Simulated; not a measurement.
# AlN: single point, part 2 of 2

Aim: for AlN, 2 runs in a chain (single point).

DFT PBE, scalar-relativistic, plane waves, PAW, and further levels as typed in the inputs. Earlier steps stand in the parts before.

## (3) Single point: r2SCAN

input.yaml reads:

```yaml
crystal:
  lattice:
    - [6.22, 0.0, 0.0]
    - [-3.11, 5.3866780115, 0.0]
    - [0.0, 0.0, 9.96]
  atoms:
    - { symbol: Al, position: [0.1666666667, 0.3333333333, 0.0] }
    - { symbol: Al, position: [0.3333333333, 0.1666666667, 0.25] }
    - { symbol: "N", position: [0.1666666667, 0.3333333333, 0.191] }
    - { symbol: "N", position: [0.3333333333, 0.1666666667, 0.441] }
    - { symbol: Al, position: [0.1666666667, 0.3333333333, 0.5] }
    - { symbol: Al, position: [0.3333333333, 0.1666666667, 0.75] }
    - { symbol: "N", position: [0.1666666667, 0.3333333333, 0.691] }
    - { symbol: "N", position: [0.3333333333, 0.1666666667, 0.941] }
    - { symbol: Al, position: [0.1666666667, 0.8333333333, 0.0] }
    - { symbol: Al, position: [0.3333333333, 0.6666666667, 0.25] }
    - { symbol: "N", position: [0.1666666667, 0.8333333333, 0.191] }
    - { symbol: "N", position: [0.3333333333, 0.6666666667, 0.441] }
    - { symbol: Al, position: [0.1666666667, 0.8333333333, 0.5] }
    - { symbol: Al, position: [0.3333333333, 0.6666666667, 0.75] }
    - { symbol: "N", position: [0.1666666667, 0.8333333333, 0.691] }
    - { symbol: "N", position: [0.3333333333, 0.6666666667, 0.941] }
    - { symbol: Al, position: [0.6666666667, 0.3333333333, 0.0] }
    - { symbol: Al, position: [0.8333333333, 0.1666666667, 0.25] }
    - { symbol: "N", position: [0.6666666667, 0.3333333333, 0.191] }
    - { symbol: "N", position: [0.8333333333, 0.1666666667, 0.441] }
    - { symbol: Al, position: [0.6666666667, 0.3333333333, 0.5] }
    - { symbol: Al, position: [0.8333333333, 0.1666666667, 0.75] }
    - { symbol: "N", position: [0.6666666667, 0.3333333333, 0.691] }
    - { symbol: "N", position: [0.8333333333, 0.1666666667, 0.941] }
    - { symbol: Al, position: [0.6666666667, 0.8333333333, 0.0] }
    - { symbol: Al, position: [0.8333333333, 0.6666666667, 0.25] }
    - { symbol: "N", position: [0.6666666667, 0.8333333333, 0.191] }
    - { symbol: "N", position: [0.8333333333, 0.6666666667, 0.441] }
    - { symbol: Al, position: [0.6666666667, 0.8333333333, 0.5] }
    - { symbol: Al, position: [0.8333333333, 0.6666666667, 0.75] }
    - { symbol: "N", position: [0.6666666667, 0.8333333333, 0.691] }
    - { symbol: "N", position: [0.8333333333, 0.6666666667, 0.941] }
scf:
  occupations: { method: fixed }
  n_extra_bands: 4
output:
  eigenvalues: true
  core_levels: { shells: { Al: "2p" }, eps_inf: 4.4 }
kpoints:
  mp_grid: { grid: [3, 3, 2] }
hamiltonian:
  xc: r2scan
```

Started as:

```sh
$ dft run input.yaml --threads 4 --pin off --max-ram 11776MiB --backend cpu --events-out ev --progress --plain --runs-dir out
```

What it wrote:

```text
Warning: RAYON_NUM_THREADS=4 ignored (pool sized by the plan → 4); use --threads N
scf.n_extra_bands = 4 over 64 filled bands (N_el = 128.0): the run solves 68 bands
Engine: dft, x86_64-unknown-linux-gnu
Pseudopotentials: kind: paw
Pseudopotential: Al, paw, valence charge 3, recommended cutoff 500 eV (meta_gga), Al.paw
Pseudopotential: N, paw, valence charge 5, recommended cutoff 500 eV (meta_gga), N.paw
Functional definition: r2SCAN
  parameter k0 = 0.174
  parameter k1 = 0.065
  parameter a1 = 4.9479
  exchange = r2scan_x(k0 = k0, k1 = k1, a1 = a1)
  correlation = r2scan_c
Crystal: 32 atoms, lattice volume = 333.711 Å³
Basis set: ecut = 500 eV, 8497 PW (Γ), exchange–correlation on 192×192×300 points (64 copies of the dense FFT grid, shifted against one another)
Bands: 68, of which v1, the nominal top of the filled ones, is band 64 counted from 1 (63 counted from 0)
Symmetry: 96 space group operations
Space group: P63mc (ITA 186), of the structure as read, at distance tolerance 6.9e-5 Å
k-points: 6 of 18
Non-local potential: Al, projectors of the file, l = 0: 2, l = 1: 2, l = 2: 1
Non-local potential: N, projectors of the file, l = 0: 2, l = 1: 2, l = 2: 1
PAW form: soft (Blöchl's): semilocal exchange-correlation on the pseudo side does not see the compensation charge
PAW frozen core: Al, regenerated for the run's functional (the file was generated under x = pbe(κ = 0.804, μ = 0.2195149727645171), c = pbe(β = 0.06672455060314922))
PAW frozen core: N, regenerated for the run's functional (the file was generated under x = pbe(κ = 0.804, μ = 0.2195149727645171), c = pbe(β = 0.06672455060314922))
PAW one-centre angular grid: Al, 302 points (default); XC on 160 Gauss nodes
PAW one-centre angular grid: N, 302 points (default); XC on 160 Gauss nodes
Initial density: superposition of atomic densities (neutral atoms: chi_scale 0, normalization atom), corrected by the library's trained network
Initial wavefunctions: pseudopotential atomic-orbital guess
Functional: x = r2scan, c = r2scan; τ floored in thin density (d = 2e-4 eV/Å³)
SCF iter   1: F=—  HF=-14854.620530 eV  |F-HF|=—  |Δ(HF+E_count)|=         —  Δρ=6.64e-3  dr2=1.45e-1  dr2_τ=2.50e0  ethr=1.77e-3  ⟨swp⟩=5.0  Hψ=1845  notcnv=0  defer=4
preconditioner: auto → Resta (q_TF=auto, 2.326 Å⁻¹)  ε∞=4.7  [insulator: Δε(μ)=4.752 eV  Ē_g=11.995 eV  n_scr=66 (ndim 8)  ℏωp=23.0 eV  f_vac=0.000  ε∞_Penn≈4.7]
SCF iter   2: F=—  HF=-14855.764438 eV  |F-HF|=—  |Δ(HF+E_count)|=    1.14e0  Δρ=5.05e-3  dr2=6.72e-2  dr2_τ=1.45e-3  ethr=1.13e-4  ⟨swp⟩=3.3  Hψ=945  notcnv=0  defer=5
SCF iter   3: F=—  HF=-14855.754209 eV  |F-HF|=—  |Δ(HF+E_count)|=   1.02e-2  Δρ=1.65e-3  dr2=8.80e-3  dr2_τ=4.35e-4  ethr=5.25e-5  ⟨swp⟩=2.3  Hψ=811  notcnv=0  defer=5
SCF iter   4: F=—  HF=-14855.753309 eV  |F-HF|=—  |Δ(HF+E_count)|=   9.00e-4  Δρ=3.29e-4  dr2=4.46e-4  dr2_τ=6.42e-5  ethr=6.88e-6  ⟨swp⟩=2.2  Hψ=812  notcnv=0  defer=5
SCF iter   5: F=—  HF=-14855.753286 eV  |F-HF|=—  |Δ(HF+E_count)|=   2.30e-5  Δρ=1.21e-4  dr2=5.04e-5  dr2_τ=1.02e-6  ethr=3.49e-7  ⟨swp⟩=2.0  Hψ=792  notcnv=0  defer=5
SCF iter   6: F=—  HF=-14855.753023 eV  |F-HF|=—  |Δ(HF+E_count)|=   2.62e-4  Δρ=2.78e-5  dr2=2.86e-6  dr2_τ=4.41e-8  ethr=3.94e-8  ⟨swp⟩=2.0  Hψ=790  notcnv=0  defer=2
SCF iter   7: F=-14855.753023 eV  HF=-14855.753023 eV  |F-HF|=4.84e-9  |Δ(HF+E_count)|=   8.98e-8  Δρ=2.46e-6  dr2=2.29e-8  dr2_τ=2.52e-10  ethr=7.81e-11  ⟨swp⟩=4.7  Hψ=1863  notcnv=0
SCF 1 converged in 7 iterations: F = -14855.753023 eV  dr2 = 2.29e-8
── core hole 1/1: 2p of Al 0 ──
── 2p of Al 0: 65.611 eV over the cell without the hole, in 14 iterations ──
SCF converged after 7 iterations
Free energy (F): -14855.753023 eV
Harris-Foulkes:  -14855.753023 eV  (|F-HF|=4.84e-9)
Internal energy: -14855.753023 eV  (E = F + TS)
E sigma→0 (E₀):  -14855.753023 eV
Fermi energy:    6.913034 eV
--- Per-component energies (eV) ---
  E_band       = 182.637251
  E_kinetic    = 2569.236345
  E_local      = -3593.215386  (includes V_loc(G=0)·N_el)
  E_nonlocal   = 867.746810
  E_hartree    = 1259.924118
  E_xc         = -1582.070399
  E_vxc        = -1907.227084  (∫ρ·V_xc dr)
  E_paw        = -9639.205660  (= ΣΔE_a)
  E_vpaw       = -376.158981  (= ΣTr[D̂ρ^β])
  E_aug_tail   = 0.000298  (compensation charges beyond the density's cutoff)
  E_vtau       = 102.414090  (kinetic-family band-sum trace: ∫τ·v_τ [+ j·A + Jᵃ·Aᵃ] dr)
  E_ewald      = -4736.734387
  E_core_change = -1.434762  (= ΣΔE_core)
  E_smearing   = -0.000000  (= −TS)
  E_closure    = -0.000000  (closes the sum)
  Σ components = -14855.753023   (vs F -14855.753023, Δ=0.00e0)
--- Band table (eV; the first three rows and the last of 6) ---
  k-point 0: bands = ["-9.0635", "-8.1783", "-8.1783", "-7.1300", "-7.1300", "-7.1300", "-6.9535", "-6.7653", "-6.7653", "-6.7653", "-6.7653", "-6.7653", "-6.7653", "-6.4453", "-6.4453", "-6.4453", "0.8499", "1.2488", "1.2488", "1.2488", "1.2488", "1.2488", "1.2488", "1.3968", "1.3968", "1.3968", "2.6895", "2.6895", "2.6895", "3.5233", "3.5233", "3.5233", "3.5373", "3.5373", "4.7606", "4.7606", "4.7606", "5.1413", "5.1413", "5.1413", "5.4013", "5.4013", "5.4013", "5.4013", "5.4013", "5.4013", "5.5167", "5.5167", "5.5167", "5.5167", "5.5167", "5.5167", "6.0133", "6.0133", "6.1928", "6.1928", "6.1928", "6.3358", "6.3358", "6.3358", "6.3358", "6.6776", "6.6776", "6.9130", "11.7621", "12.8979", "12.8979", "12.8979"]
  k-point 1: bands = ["-8.8262", "-8.8262", "-7.3686", "-7.3686", "-7.0207", "-7.0207", "-7.0207", "-7.0207", "-7.0207", "-7.0207", "-6.5320", "-6.5320", "-6.5320", "-6.5320", "-6.5320", "-6.5320", "1.1549", "1.1549", "1.1549", "1.1549", "1.1549", "1.1549", "1.6461", "1.6461", "2.0048", "2.0048", "2.0048", "2.0048", "2.0048", "2.0048", "4.3082", "4.3082", "4.3082", "4.3082", "4.3082", "4.3082", "4.9365", "4.9365", "4.9365", "4.9365", "4.9365", "4.9365", "5.6933", "5.6933", "5.6933", "5.6933", "5.6933", "5.6933", "5.7057", "5.7057", "5.9402", "5.9402", "5.9402", "5.9402", "5.9402", "5.9402", "6.1058", "6.1058", "6.1058", "6.1058", "6.5755", "6.5755", "6.5755", "6.5755", "12.6359", "12.6359", "12.6359", "12.6359"]
  k-point 2: bands = ["-8.7170", "-7.8835", "-7.8835", "-7.8312", "-7.1964", "-7.1964", "-7.1903", "-7.1903", "-6.7827", "-6.7827", "-6.7827", "-6.7827", "-6.7689", "-6.4448", "-6.3895", "-6.3895", "1.2738", "1.6979", "1.6979", "1.6979", "1.6979", "1.8906", "1.8906", "2.0938", "2.0938", "2.3624", "2.4338", "2.9413", "2.9413", "3.3453", "3.3453", "3.3846", "3.3846", "3.5392", "4.0910", "4.0910", "4.2415", "4.2415", "4.2415", "4.2415", "4.5990", "5.0124", "5.3228", "5.3228", "5.3606", "5.3606", "5.3939", "5.4379", "5.4379", "5.5606", "5.5606", "5.6105", "5.6105", "5.6147", "5.8946", "5.8946", "5.8946", "5.8946", "6.0363", "6.0747", "6.0747", "6.3353", "6.5978", "6.7372", "13.0583", "13.3320", "13.3320", "13.5264"]
  k-point 5: bands = ["-7.8987", "-7.8987", "-7.8987", "-7.8987", "-7.8987", "-7.8987", "-6.7871", "-6.7871", "-6.7871", "-6.7871", "-6.7871", "-6.7871", "-6.5883", "-6.5883", "-6.5883", "-6.5883", "2.1643", "2.1643", "2.1643", "2.1643", "2.1643", "2.1643", "2.2801", "2.2801", "2.4412", "2.4412", "2.4412", "2.4412", "3.2606", "3.2606", "3.2606", "3.2606", "3.2606", "3.2606", "3.9050", "3.9050", "4.1567", "4.1567", "4.1567", "4.1567", "4.1567", "4.1567", "4.9532", "4.9532", "4.9532", "4.9532", "4.9532", "4.9532", "5.4154", "5.4154", "5.4154", "5.4154", "5.7446", "5.7446", "5.7446", "5.7446", "5.7446", "5.7446", "6.3471", "6.3471", "6.3471", "6.3471", "6.3471", "6.3471", "13.4609", "13.4609", "14.1969", "14.1969"]
--- Core levels from the valence top (the input states a gap; a hole's nearest image at 6.2 Å) ---
  the holes have spin, beside a run without
  atom         alike  shell      binding/eV   shift/eV difference/eV images/eV   SCF
  Al 0            16     2p          73.195     +0.000        65.611    +0.599    14
  the dataset of Al with a 2p hole: scattering error 0.001 eV (0.004 eV in the local channel); free atom: scalar-relativistic, large and small components
  the two lines of Al's 2p: 2p1/2 +0.276 eV and 2p3/2 -0.138 eV off its levels, 1 : 2 in strength
  Al 0 2p: stability_check_not_made
  the highest filled level without a hole stands at 6.9130 eV, at the point (0.0000, 0.0000, 0.0000)
  Al 0 2p: the alignment adds +0.0720 eV (standard deviation 0.0732 over 20 far atoms)
  a level is its difference with the images' term at an eps_inf of 4.4, the alignment and the highest filled level
```

Wall time 18 s (4 threads of Intel Xeon 6975P-C (Granite Rapids), shared host); peak memory 1.6 GiB.

## (4) The runs side by side

This closing draws on all 2 parts.

| step | level | volume (Å³/atom) | pressure (GPa) | energy (eV) | gap on the mesh (eV) | time |
| --- | --- | --- | --- | --- | --- | --- |
| 2 | PBE | 10.43 | n/a | -14787.966 | 4.20 | 6 s |
| 3 | r2SCAN | 10.43 | n/a | -14855.753 | 4.85 | 18 s |

Totals of different systems or levels have different zeros; only balanced differences at one level mean anything.

Against the measured gap of AlN, 6.0343 eV (an exciton energy, a little under the gap; 0 K; quoted in “Structural and optical properties of self-assembled AlN nanowires grown on SiO2/Si substrates by molecular beam epitaxy”, 2024, arxiv:2402.00216), the calculated 4.85 eV is off by -1.19 eV. 2 values of this kind are on record (6.034 to 6.0343 eV); this one was drawn at random. It is a Kohn-Sham gap, without temperature or zero-point motion. Semilocal functionals usually fall short of measured gaps.
